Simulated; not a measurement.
# C6H5BF6O3: one molecule under many settings, part 2 of 2

Gaussian basis; the settings change from run to run. Earlier steps stand in the parts before.

### Step 8. r2SCANh/def2-TZVPP

This run has charge +1, multiplicity 2, D3(BJ) dispersion, the search for lower states set to light.

in.yaml

```yaml
crystal:
  periodic: [false, false, false]
  atoms:
    - {symbol: C, position_ang: [-0.136091, -0.695578, 2.376258]}
    - {symbol: B, position_ang: [0.862177, 0.015766, 1.380439]}
    - {symbol: O, position_ang: [2.080501, 0.418026, 1.897982]}
    - {symbol: O, position_ang: [0.130060, 1.260145, 0.717170]}
    - {symbol: C, position_ang: [-0.588488, 1.143973, -0.309283]}
    - {symbol: C, position_ang: [-1.379642, 2.405745, -0.663287]}
    - {symbol: F, position_ang: [-0.540901, 3.384411, -0.992587]}
    - {symbol: F, position_ang: [-2.197985, 2.191598, -1.691261]}
    - {symbol: F, position_ang: [-2.105356, 2.800105, 0.374615]}
    - {symbol: C, position_ang: [-0.636250, 0.023109, -1.123547]}
    - {symbol: C, position_ang: [0.334220, -0.933152, -0.867585]}
    - {symbol: C, position_ang: [0.605586, -2.062671, -1.864531]}
    - {symbol: F, position_ang: [0.574924, -3.237071, -1.248625]}
    - {symbol: F, position_ang: [1.807254, -1.900232, -2.411556]}
    - {symbol: F, position_ang: [-0.300494, -2.075781, -2.839786]}
    - {symbol: O, position_ang: [1.104011, -0.931512, 0.127754]}
    - {symbol: H, position_ang: [-1.080607, -0.989517, 1.907916]}
    - {symbol: H, position_ang: [0.323216, -1.596180, 2.791773]}
    - {symbol: H, position_ang: [-0.372030, -0.032143, 3.212257]}
    - {symbol: H, position_ang: [2.660403, 0.846147, 1.265823]}
    - {symbol: H, position_ang: [-1.269208, -0.024391, -1.992838]}
basis:
  gaussian: {orbitals: def2-TZVPP}
total_charge: 1
magnetization: {spin_polarized: true, initial_magnetization: 1}
hamiltonian: {xc: {name: r2SCANh}, dispersion: d3bj}
scf: {lower_state_search: light}
output: {forces: true}
```

On the command line:

```console
$ dft run in.yaml --threads 11 --pin off --events-out ev --progress --plain --max-ram 110592MiB --backend cuda --devices 0, --max-vram 75GiB
```

Standard output, shortened:

```text
Warning: the engine holds no damping parameters fitted to this dispersion correction and functional, so the run takes those fitted to r2scanh beside the three-body term, which d3bj leaves out (hamiltonian.dispersion, under Limitations)
Functional definition: r2SCANh
  name "r2SCANh"
  cite "Bursch, Neugebauer, Ehlert & Grimme, J. Chem. Phys. 156, 134105 (2022) doi:10.1063/5.0086040"
  cite "Furness, Kaplan, Ning, Perdew & Sun, J. Phys. Chem. Lett. 11, 8208 (2020) doi:10.1021/acs.jpclett.0c02405"
  cite "Furness, Kaplan, Ning, Perdew & Sun, J. Phys. Chem. Lett. 11, 9248 (2020) doi:10.1021/acs.jpclett.0c03077"
  parent r2scan
[...]
2933 factors; their error is unknown
[...]
mean field -29412.54743371 eV, -1080.8911816482 hartree, gradient 1.0e-5 eV, S^2 0.779492; 4 other end points of the search recorded, 0 dependent functions left out
[...]
reference -29412.54744715 eV, -1080.8911821419 hartree; 62, 61 occupied and 504, 505 virtual orbitals, 2933 factors
[...]
Atom 10 at     0.334220    -0.933152    -0.867585 Å, force     1.000997    -1.382095    -0.219637 eV/Å
Atom 11 at     0.605586    -2.062671    -1.864531 Å, force     0.302681    -1.095854    -0.876941 eV/Å
Atom 12 at     0.574924    -3.237071    -1.248625 Å, force    -0.066571     0.406909     0.162745 eV/Å
Atom 13 at     1.807254    -1.900232    -2.411556 Å, force    -0.227164     0.259648     0.307465 eV/Å
Atom 14 at    -0.300494    -2.075781    -2.839786 Å, force    -0.011618     0.296285     0.303770 eV/Å
Atom 15 at     1.104011    -0.931512     0.127754 Å, force    -0.840445     0.296412     0.438736 eV/Å
Atom 16 at    -1.080607    -0.989517     1.907916 Å, force     0.126693     0.092099    -0.132543 eV/Å
Atom 17 at     0.323216    -1.596180     2.791773 Å, force     0.330883     0.140272    -0.271809 eV/Å
Atom 18 at    -0.372030    -0.032143     3.212257 Å, force     0.274617     0.265356    -0.238367 eV/Å
Atom 19 at     2.660403     0.846147     1.265823 Å, force     0.124370     0.022101     0.127828 eV/Å
Atom 20 at    -1.269208    -0.024391    -1.992838 Å, force    -0.131571    -0.049817    -0.032285 eV/Å
Dipole moment:    -0.177374    -0.131139     0.194833 e Å
```

It took 8 s on 1 × H100 with 11 threads of AMD EPYC 7R13, shared host.

Largest force 2.775 eV/Å, ⟨S²⟩ 0.779.

### Step 9. B2PLYP/STO-3G

This run has multiplicity 3, coordinates scaled by 0.96, density fitting with cc-pVTZ-jkfit, relativity set to none.

in.yaml

```yaml
crystal:
  periodic: [false, false, false]
  atoms:
    - {symbol: C, position_ang: [-0.130647, -0.667755, 2.281208]}
    - {symbol: B, position_ang: [0.827689, 0.015136, 1.325221]}
    - {symbol: O, position_ang: [1.997281, 0.401305, 1.822063]}
    - {symbol: O, position_ang: [0.124857, 1.209739, 0.688483]}
    - {symbol: C, position_ang: [-0.564949, 1.098214, -0.296912]}
    - {symbol: C, position_ang: [-1.324456, 2.309515, -0.636756]}
    - {symbol: F, position_ang: [-0.519265, 3.249034, -0.952884]}
    - {symbol: F, position_ang: [-2.110066, 2.103934, -1.623611]}
    - {symbol: F, position_ang: [-2.021142, 2.688101, 0.359631]}
    - {symbol: C, position_ang: [-0.610800, 0.022185, -1.078605]}
    - {symbol: C, position_ang: [0.320851, -0.895826, -0.832881]}
    - {symbol: C, position_ang: [0.581362, -1.980164, -1.789949]}
    - {symbol: F, position_ang: [0.551927, -3.107588, -1.198680]}
    - {symbol: F, position_ang: [1.734964, -1.824222, -2.315094]}
    - {symbol: F, position_ang: [-0.288474, -1.992749, -2.726195]}
    - {symbol: O, position_ang: [1.059850, -0.894251, 0.122644]}
    - {symbol: H, position_ang: [-1.037383, -0.949936, 1.831599]}
    - {symbol: H, position_ang: [0.310287, -1.532333, 2.680102]}
    - {symbol: H, position_ang: [-0.357148, -0.030857, 3.083767]}
    - {symbol: H, position_ang: [2.553986, 0.812301, 1.215190]}
    - {symbol: H, position_ang: [-1.218439, -0.023416, -1.913125]}
basis:
  gaussian: {orbitals: STO-3G, fitting: {mean_field: cc-pVTZ-jkfit}}
magnetization: {spin_polarized: true, initial_magnetization: 2}
hamiltonian: {xc: {name: B2PLYP}, pseudopotentials: {relativity: none}}
```

On the command line:

```console
$ dft run in.yaml --threads 11 --pin off --events-out ev --progress --plain --max-ram 110592MiB --backend cpu
```

Standard output, shortened:

```text
Functional definition: B2PLYP
  name "B2PLYP"
  cite "Grimme, J. Chem. Phys. 124, 034108 (2006) doi:10.1063/1.2148954"
  cite "Becke, Phys. Rev. A 38, 3098 (1988) doi:10.1103/PhysRevA.38.3098"
  cite "Lee, Yang & Parr, Phys. Rev. B 37, 785 (1988) doi:10.1103/PhysRevB.37.785"
[...]
1414 factors; integrals over basis functions are off by at most 7.9e-4 eV
[...]
mean field -28966.41212313 eV, -1064.4960113856 hartree, gradient 1.5e-6 eV, S^2 2.008626; 4 other end points of the search recorded, 0 dependent functions left out
16 core orbitals not correlated: weight in the atoms' cores, before any rotation towards them, 1.000 or more for the frozen orbitals, at most 0.000 for the correlated occupied ones
reference -28966.41227298 eV, -1064.4960168927 hartree; 47, 45 occupied and 22, 24 virtual orbitals, 1414 factors
second order -18.16843836 eV of doubles, -0.00000000 eV of singles
Total energy: -28971.31775134 eV, -1064.6762898973 hartree
```

Run time: 6.5 s. Hardware: 11 threads of AMD EPYC 7R13, shared host.

⟨S²⟩ 2.009.

### Step 10. B97M-V/def2-SVPD

This run has charge +1, multiplicity 2, the search for lower states set to light.

in.yaml

```yaml
crystal:
  periodic: [false, false, false]
  atoms:
    - {symbol: C, position_ang: [-0.136091, -0.695578, 2.376258]}
    - {symbol: B, position_ang: [0.862177, 0.015766, 1.380439]}
    - {symbol: O, position_ang: [2.080501, 0.418026, 1.897982]}
    - {symbol: O, position_ang: [0.130060, 1.260145, 0.717170]}
    - {symbol: C, position_ang: [-0.588488, 1.143973, -0.309283]}
    - {symbol: C, position_ang: [-1.379642, 2.405745, -0.663287]}
    - {symbol: F, position_ang: [-0.540901, 3.384411, -0.992587]}
    - {symbol: F, position_ang: [-2.197985, 2.191598, -1.691261]}
    - {symbol: F, position_ang: [-2.105356, 2.800105, 0.374615]}
    - {symbol: C, position_ang: [-0.636250, 0.023109, -1.123547]}
    - {symbol: C, position_ang: [0.334220, -0.933152, -0.867585]}
    - {symbol: C, position_ang: [0.605586, -2.062671, -1.864531]}
    - {symbol: F, position_ang: [0.574924, -3.237071, -1.248625]}
    - {symbol: F, position_ang: [1.807254, -1.900232, -2.411556]}
    - {symbol: F, position_ang: [-0.300494, -2.075781, -2.839786]}
    - {symbol: O, position_ang: [1.104011, -0.931512, 0.127754]}
    - {symbol: H, position_ang: [-1.080607, -0.989517, 1.907916]}
    - {symbol: H, position_ang: [0.323216, -1.596180, 2.791773]}
    - {symbol: H, position_ang: [-0.372030, -0.032143, 3.212257]}
    - {symbol: H, position_ang: [2.660403, 0.846147, 1.265823]}
    - {symbol: H, position_ang: [-1.269208, -0.024391, -1.992838]}
basis:
  gaussian: {orbitals: def2-SVPD}
total_charge: 1
magnetization: {spin_polarized: true, initial_magnetization: 1}
hamiltonian: {xc: {name: B97M-V}}
scf: {lower_state_search: light}
```

On the command line:

```console
$ dft run in.yaml --threads 11 --pin off --events-out ev --progress --plain --max-ram 110592MiB --backend cuda --devices 0, --max-vram 75GiB
```

Standard output, shortened:

```text
Functional definition: B97M-V
  name "B97M-V"
  cite "Mardirossian & Head-Gordon, J. Chem. Phys. 142, 074111 (2015) doi:10.1063/1.4907719"
  cite "Becke, J. Chem. Phys. 107, 8554 (1997) doi:10.1063/1.475007"
  cite "Vydrov & Van Voorhis, J. Chem. Phys. 133, 244103 (2010) doi:10.1063/1.3521275"
  # Of w^i u^j: cxij and so on, Table III.
[...]
  gx(w, u) = cx00 + cx01*u + cx02*u^2 + (cx10 + cx11*u)*w
  gss(w, u) = css00 + css02*u^2 + css10*w + (css32*w^3 + css42*w^4)*u^2
  gos(w, u) = cos00 + cos01*u + cos03*u^3 + cos10*w + cos32*w^3*u^2
[...]
      + integral(e_c_pw_mod_opposite_spin*gos(b97_w_opposite, b97_u_opposite)) + vv10(b, c)
3158 factors; their error is unknown
[...]
mean field -29386.12548182 eV, -1079.9201928257 hartree, gradient 5.9e-6 eV, S^2 0.763043; 6 other end points of the search recorded, 0 dependent functions left out
reference -29386.12559713 eV, -1079.9201970634 hartree; 62, 61 occupied and 325, 326 virtual orbitals, 3158 factors
Total energy: -29386.12559713 eV, -1079.9201970634 hartree
```

Wall time 9.5 s (1 × H100 with 11 threads of AMD EPYC 7R13, shared host).

⟨S²⟩ 0.763.

### Step 11. The runs in one table

```
             level  charge  multiplicity               geometry  functions  energy (eV)     time
     RPA/def2-TZVP       0             1                relaxed        526   -29414.320      3 s
  r2SCANh/def2-SVP      -1             2                relaxed        249   -29389.180      7 s
 CCSD(T)/def2-SVPD       0             3  relaxed, point charge        387   -29334.002  3.4 min
 HSE06/aug-cc-pVDZ       0             3                 shaken        413   -29373.046    4.6 s
       SVWN5/6-31G       0             1                relaxed        154   -29206.266    1.5 s
  BLYP/aug-cc-pVDZ       0             1                 shaken        413   -29414.966    2.2 s
r2SCANh/def2-TZVPP       1             2                relaxed        566   -29412.731      8 s
     B2PLYP/STO-3G       0             3                 scaled         85   -28971.318    6.5 s
  B97M-V/def2-SVPD       1             2                relaxed        387   -29386.126    9.5 s
```

### Step 12. Results

This closing draws on all 2 parts.

| quantity | value |
| --- | --- |
| runs | 9 |
| quickest | SVWN5/6-31G, 1.5 s |
| slowest | CCSD(T)/def2-SVPD, 3.4 min |
| spread of total energies, same state and geometry | 208.1 eV |

What this shows: Run time spans a factor of 135, from SVWN5/6-31G to CCSD(T)/def2-SVPD. The jobs differ in tasks and options as well as level. The totals spread over 208 eV; they can't be compared across methods or bases. At the PBE0-D4/def2-TZVP geometry and in the same state, runs without warnings or point charges leave forces up to 2.51 eV/Å (SVWN5/6-31G), against 37.0 eV/Å where the atoms were moved.
